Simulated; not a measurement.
# Si7Ge: how settings move the results

Aim, for Si7Ge: see how the occupation rule and width moves the results, then make a cell with atoms moved and axes strained at random.

Method: DFT PBE, scalar-relativistic, plane waves, PAW.

1 further run of the same task is left out (set aside as unsound or not needed). Runs told in other sessions of the task aren't counted.

**1. Starting point**

The structure is cubic, space group P-43m (No. 215). The conventional cell has a = 5.465 Å, b = 5.465 Å, c = 5.465 Å, α = 90.00°, β = 90.00°, γ = 90.00°. Around Si (site symmetry 3m) lie 3 Si at 2.36 Å and 1 Ge at 2.39 Å. Si (site symmetry -42m) is surrounded by 4 Si at 2.36 Å. Around Ge (site symmetry -43m) lie 4 Si at 2.39 Å.

As a file:

```cif
data_structure
_symmetry_space_group_name_H-M 'P-43m'
_symmetry_Int_Tables_number 215
_cell_length_a 5.4654
_cell_length_b 5.4654
_cell_length_c 5.4654
_cell_angle_alpha 90.000
_cell_angle_beta 90.000
_cell_angle_gamma 90.000
_cell_volume 163.25
loop_
_atom_site_label
_atom_site_type_symbol
_atom_site_symmetry_multiplicity
_atom_site_Wyckoff_symbol
_atom_site_fract_x
_atom_site_fract_y
_atom_site_fract_z
_atom_site_occupancy
Si1 Si 4 e 0.25262 0.25262 0.25262 1
Si2 Si 3 c 0.00000 0.50000 0.50000 1
Ge1 Ge 1 a 0.00000 0.00000 0.00000 1
```

Source of the structure: the Materials Project (structure only). It is taken as it stands there.

**2. The base input**

input.yaml

```yaml
crystal:
  lattice:
    - [5.46539507, 0.0, 0.0]
    - [0.0, 5.46539507, 0.0]
    - [0.0, 0.0, 5.46539507]
  atoms:
    - { symbol: Si, position: [0.25261521, 0.25261521, 0.25261521] }
    - { symbol: Si, position: [0.0, 0.5, 0.5] }
    - { symbol: Si, position: [0.5, 0.5, 0.0] }
    - { symbol: Si, position: [0.5, 0.0, 0.5] }
    - { symbol: Si, position: [0.74738479, 0.25261521, 0.74738479] }
    - { symbol: Si, position: [0.74738479, 0.74738479, 0.25261521] }
    - { symbol: Si, position: [0.25261521, 0.74738479, 0.74738479] }
    - { symbol: Ge, position: [0.0, 0.0, 0.0] }
basis:
  ecutwfc: 420
kpoints:
  mp_grid: { grid: [8, 8, 8] }
hamiltonian:
  xc: pbe
scf:
  occupations: { method: gaussian, width: 0.02 }
output:
  forces: true
  stress: true
  eigenvalues: true
  populations: true
```

Its results, from an earlier run: -1093.1970 eV/atom at zero smearing, pressure 1.73 GPa, largest force 0.048 eV/Å, gap on the mesh 0.40 eV, in 6 SCF cycles and 21 s.

**3. Occupation rule and width: Gaussian 0.09 eV**

input.yaml: that of step 2 with these lines changed.

```diff
@@ -21,3 +21,3 @@
 scf:
-  occupations: { method: gaussian, width: 0.02 }
+  occupations: { method: gaussian, width: 0.09 }
 output:
@@ -26,2 +26 @@
   eigenvalues: true
-  populations: true
```

On the command line:

```
> dft run input.yaml --threads 2 --pin off --max-ram 5120MiB --backend cpu --events-out ev --progress --plain --runs-dir out
```

Standard output (excerpt; [...] marks lines left out):

```text
Warning: RAYON_NUM_THREADS=2 ignored (pool sized by the plan → 2); use --threads N
[...]
Pseudopotentials: kind: paw
Pseudopotential: Si, paw, valence charge 4, recommended cutoff 420 eV (normal), Si.paw
Pseudopotential: Ge, paw, valence charge 14, recommended cutoff 420 eV (normal), Ge.paw
Functional definition: PBE
[...]
Crystal: 8 atoms, lattice volume = 163.254 Å³
Basis set: ecut = 420 eV, 3191 PW (Γ), exchange–correlation on 80×80×80 points (8 copies of the dense FFT grid, shifted against one another)
Bands: 29, of which v1, the nominal top of the filled ones, is band 21 counted from 1 (20 counted from 0)
Symmetry: 24 space group operations
Space group: P-43m (ITA 215), of the structure as read, at distance tolerance 5.5e-5 Å
k-points: 35 of 512 (time reversal used)
[...]
SCF iter   1: F=—  HF=-8745.575894 eV  |F-HF|=—  |Δ(HF+E_count)|=         —  Δρ=1.14e-3  dr2=1.55e-3  ethr=1.77e-3  ⟨swp⟩=7.2  Hψ=5190  notcnv=0
[...]
SCF iter   6: F=-8745.576334 eV  HF=-8745.576334 eV  |F-HF|=5.78e-8  |Δ(HF+E_count)|=   9.87e-7  Δρ=7.45e-6  dr2=5.36e-8  ethr=2.38e-10  ⟨swp⟩=6.7  Hψ=4817  notcnv=0
[...]
SCF converged after 6 iterations
Free energy (F): -8745.576334 eV
[...]
E sigma→0 (E₀):  -8745.576333 eV
Entropy (-TS):   -0.000003 eV (-0.000 meV/atom)
Fermi energy:    6.724050 eV
[...]
--- Forces (eV/Å), atoms counted from 1 ---
  atom   1  Si     0.02780946     0.02780946     0.02780946
  atom   2  Si    -0.00000000    -0.00000000     0.00000000
  atom   3  Si    -0.00000000     0.00000000    -0.00000000
  atom   4  Si    -0.00000000     0.00000000    -0.00000000
  atom   5  Si    -0.02780946     0.02780946    -0.02780946
  atom   6  Si    -0.02780946    -0.02780946     0.02780946
  atom   7  Si     0.02780946    -0.02780946    -0.02780946
  atom   8  Ge    -0.00000000    -0.00000000    -0.00000000
[...]
--- Stress (GPa, compression-positive) ---
        1.726036      -0.000000       0.000000
        0.000000       1.726036      -0.000000
        0.000000      -0.000000       1.726036
  P = ⅓ Tr σ = 1.7260 GPa (17.260 kbar)
--- Band table (eV; the first three rows and the last of 35) ---
  k-point 0: bands = ["-17.6071", "-17.6071", "-17.6071", "-17.5822", "-17.5822", "-5.5369", "-1.8801", "-1.3442", "-1.3442", "-1.3186", "-1.3186", "-1.3186", "3.6174", "3.6174", "3.6174", "3.6730", "3.6730", "3.6730", "6.5152", "6.5152", "6.5152", "6.9109", "7.2908", "7.2908", "7.2908", [...]
[...]
```

Run time: 15 s. Hardware: 2 threads of Intel Xeon at 2.50GHz (Skylake/Cascade Lake), shared host; peak memory 0.46 GiB.

This run gives -1093.1970 eV/atom at zero smearing, pressure 1.73 GPa, largest force 0.048 eV/Å and a gap of 0.40 eV on the mesh.

**4. Occupation rule and width set to Fermi–Dirac 0.05 eV**

input.yaml: that of step 3 with these lines changed.

```diff
@@ -21,3 +21,3 @@
 scf:
-  occupations: { method: gaussian, width: 0.09 }
+  occupations: { method: fermi_dirac, width: 0.05 }
 output:
```

On the command line:

```
> dft run input.yaml --threads 2 --pin off --max-ram 5120MiB --backend cpu --events-out ev --progress --plain --runs-dir out
```

Standard output (excerpt; [...] marks lines left out):

```text
[...]
SCF converged after 6 iterations
Free energy (F): -8745.576358 eV
[...]
E sigma→0 (E₀):  -8745.576288 eV
Entropy (-TS):   -0.000140 eV (-0.017 meV/atom)
Fermi energy:    6.749413 eV
[...]
--- Forces (eV/Å), atoms counted from 1 ---
  atom   1  Si     0.02794533     0.02794533     0.02794533
  atom   2  Si    -0.00000000     0.00000000     0.00000000
  atom   3  Si    -0.00000000     0.00000000     0.00000000
  atom   4  Si    -0.00000000    -0.00000000    -0.00000000
  atom   5  Si    -0.02794533     0.02794533    -0.02794533
  atom   6  Si    -0.02794533    -0.02794533     0.02794533
  atom   7  Si     0.02794533    -0.02794533    -0.02794533
  atom   8  Ge    -0.00000000     0.00000000     0.00000000
[...]
--- Stress (GPa, compression-positive) ---
        1.725607      -0.000000       0.000000
        0.000000       1.725607       0.000000
        0.000000      -0.000000       1.725607
  P = ⅓ Tr σ = 1.7256 GPa (17.256 kbar)
--- Band table (eV; the first three rows and the last of 35) ---
  k-point 0: bands = ["-17.6072", "-17.6072", "-17.6072", "-17.5822", "-17.5822", "-5.5369", "-1.8801", "-1.3442", "-1.3442", "-1.3186", "-1.3186", "-1.3186", "3.6173", "3.6173", "3.6173", "3.6730", "3.6730", "3.6730", "6.5152", "6.5152", "6.5152", "6.9109", "7.2908", "7.2908", "7.2908", [...]
[...]
```

Run time: 15 s. Hardware: 2 threads of Intel Xeon at 2.50GHz (Skylake/Cascade Lake), shared host; peak memory 0.46 GiB.

Result: -1093.1970 eV/atom at zero smearing, pressure 1.73 GPa, largest force 0.048 eV/Å and a gap of 0.40 eV on the mesh.

**5. Occupation rule and width set to Fermi–Dirac 0.09 eV**

input.yaml: that of step 4 with these lines changed.

```diff
@@ -21,3 +21,3 @@
 scf:
-  occupations: { method: fermi_dirac, width: 0.05 }
+  occupations: { method: fermi_dirac, width: 0.09 }
 output:
```

On the command line:

```
> dft run input.yaml --threads 2 --pin off --max-ram 5120MiB --backend cpu --events-out ev --progress --plain --runs-dir out
```

Standard output (excerpt; [...] marks lines left out):

```text
Warning: RAYON_NUM_THREADS=2 ignored (pool sized by the plan → 2); use --threads N
[...]
[... 4 set-up lines as earlier in the session ...]
[...]
Crystal: 8 atoms, lattice volume = 163.254 Å³
Basis set: ecut = 420 eV, 3191 PW (Γ), exchange–correlation on 80×80×80 points (8 copies of the dense FFT grid, shifted against one another)
Bands: 29, of which v1, the nominal top of the filled ones, is band 21 counted from 1 (20 counted from 0)
[... 2 set-up lines as earlier in the session ...]
k-points: 35 of 512 (time reversal used)
[...]
SCF converged after 6 iterations
Free energy (F): -8745.576828 eV
[...]
E sigma→0 (E₀):  -8745.575687 eV
Entropy (-TS):   -0.002281 eV (-0.285 meV/atom)
Fermi energy:    6.764128 eV
[...]
--- Forces (eV/Å), atoms counted from 1 ---
  atom   1  Si     0.02886813     0.02886813     0.02886813
  atom   2  Si    -0.00000000     0.00000000     0.00000000
  atom   3  Si    -0.00000000     0.00000000    -0.00000000
  atom   4  Si    -0.00000000     0.00000000    -0.00000000
  atom   5  Si    -0.02886813     0.02886813    -0.02886813
  atom   6  Si    -0.02886813    -0.02886813     0.02886813
  atom   7  Si     0.02886813    -0.02886813    -0.02886813
  atom   8  Ge    -0.00000000     0.00000000    -0.00000000
[...]
--- Stress (GPa, compression-positive) ---
        1.721575       0.000000       0.000000
       -0.000000       1.721575      -0.000000
        0.000000      -0.000000       1.721575
  P = ⅓ Tr σ = 1.7216 GPa (17.216 kbar)
--- Band table (eV; the first three rows and the last of 35) ---
[... band rows left out ...]
[...]
```

It took 16 s on 2 threads of Intel Xeon at 2.50GHz (Skylake/Cascade Lake), shared host; peak memory 0.46 GiB.

This run gives -1093.1970 eV/atom at zero smearing, pressure 1.72 GPa, largest force 0.050 eV/Å and a gap of 0.40 eV on the mesh.

**6. Occupation rule and width set to Methfessel–Paxton 0.03 eV**

input.yaml: that of step 5 with these lines changed.

```diff
@@ -21,3 +21,3 @@
 scf:
-  occupations: { method: fermi_dirac, width: 0.09 }
+  occupations: { method: methfessel_paxton, width: 0.03 }
 output:
```

On the command line:

```
> dft run input.yaml --threads 2 --pin off --max-ram 5120MiB --backend cpu --events-out ev --progress --plain --runs-dir out
```

Standard output (excerpt; [...] marks lines left out):

```text
Warning: RAYON_NUM_THREADS=2 ignored (pool sized by the plan → 2); use --threads N
[...]
[... 4 set-up lines as earlier in the session ...]
[...]
Crystal: 8 atoms, lattice volume = 163.254 Å³
Basis set: ecut = 420 eV, 3191 PW (Γ), exchange–correlation on 80×80×80 points (8 copies of the dense FFT grid, shifted against one another)
Bands: 29, of which v1, the nominal top of the filled ones, is band 21 counted from 1 (20 counted from 0)
[... 2 set-up lines as earlier in the session ...]
k-points: 35 of 512 (time reversal used)
[...]
Step filling:    the computed levels leave a gap of 0.3957 eV = 13.2 smearing widths at the electron count; against every level under it full and every level over it empty, smearing changes F+E_penalty+E_count by +7.25e-21 meV and its σ→0 estimate by -1.52e-19 meV
[...]
--- Forces (eV/Å), atoms counted from 1 ---
  atom   1  Si     0.02780387     0.02780387     0.02780387
  atom   2  Si    -0.00000000     0.00000000     0.00000000
  atom   3  Si    -0.00000000     0.00000000     0.00000000
  atom   4  Si    -0.00000000     0.00000000    -0.00000000
  atom   5  Si    -0.02780387     0.02780387    -0.02780387
  atom   6  Si    -0.02780387    -0.02780387     0.02780387
  atom   7  Si     0.02780387    -0.02780387    -0.02780387
  atom   8  Ge    -0.00000000     0.00000000    -0.00000000
[...]
--- Stress (GPa, compression-positive) ---
        1.726048      -0.000000       0.000000
       -0.000000       1.726048      -0.000000
        0.000000      -0.000000       1.726048
  P = ⅓ Tr σ = 1.7260 GPa (17.260 kbar)
--- Band table (eV; the first three rows and the last of 35) ---
[... band rows left out ...]
[...]
```

Run time: 18 s. Hardware: 2 threads of Intel Xeon at 2.50GHz (Skylake/Cascade Lake), shared host; peak memory 0.47 GiB.

This run gives -1093.1970 eV/atom at zero smearing, pressure 1.73 GPa, largest force 0.048 eV/Å and a gap of 0.40 eV on the mesh.

**7. Occupation rule and width: Methfessel–Paxton 0.05 eV**

input.yaml: that of step 6 with these lines changed.

```diff
@@ -21,3 +21,3 @@
 scf:
-  occupations: { method: methfessel_paxton, width: 0.03 }
+  occupations: { method: methfessel_paxton, width: 0.05 }
 output:
```

On the command line:

```
> dft run input.yaml --threads 2 --pin off --max-ram 5120MiB --backend cpu --events-out ev --progress --plain --runs-dir out
```

Standard output (excerpt; [...] marks lines left out):

```text
Warning: RAYON_NUM_THREADS=2 ignored (pool sized by the plan → 2); use --threads N
[...]
[... 4 set-up lines as earlier in the session ...]
[...]
Crystal: 8 atoms, lattice volume = 163.254 Å³
Basis set: ecut = 420 eV, 3191 PW (Γ), exchange–correlation on 80×80×80 points (8 copies of the dense FFT grid, shifted against one another)
Bands: 29, of which v1, the nominal top of the filled ones, is band 21 counted from 1 (20 counted from 0)
[... 2 set-up lines as earlier in the session ...]
k-points: 35 of 512 (time reversal used)
[...]
Step filling:    the computed levels leave a gap of 0.3957 eV = 7.9 smearing widths at the electron count; against every level under it full and every level over it empty, smearing changes F+E_penalty+E_count by +1.42e-8 meV and its σ→0 estimate by -1.00e-7 meV
[...]
--- Forces (eV/Å), atoms counted from 1 ---
  atom   1  Si     0.02780398     0.02780398     0.02780398
  atom   2  Si    -0.00000000     0.00000000     0.00000000
  atom   3  Si    -0.00000000    -0.00000000    -0.00000000
  atom   4  Si    -0.00000000    -0.00000000    -0.00000000
  atom   5  Si    -0.02780398     0.02780398    -0.02780398
  atom   6  Si    -0.02780398    -0.02780398     0.02780398
  atom   7  Si     0.02780398    -0.02780398    -0.02780398
  atom   8  Ge    -0.00000000     0.00000000    -0.00000000
[...]
--- Stress (GPa, compression-positive) ---
        1.726048       0.000000       0.000000
       -0.000000       1.726048       0.000000
        0.000000      -0.000000       1.726048
  P = ⅓ Tr σ = 1.7260 GPa (17.260 kbar)
--- Band table (eV; the first three rows and the last of 35) ---
[... band rows left out ...]
[...]
```

Wall time 15 s (2 threads of Intel Xeon at 2.50GHz (Skylake/Cascade Lake), shared host); peak memory 0.46 GiB.

This run gives -1093.1970 eV/atom at zero smearing, pressure 1.73 GPa, largest force 0.048 eV/Å and a gap of 0.40 eV on the mesh.

(Part 1 of 2 ends here.)
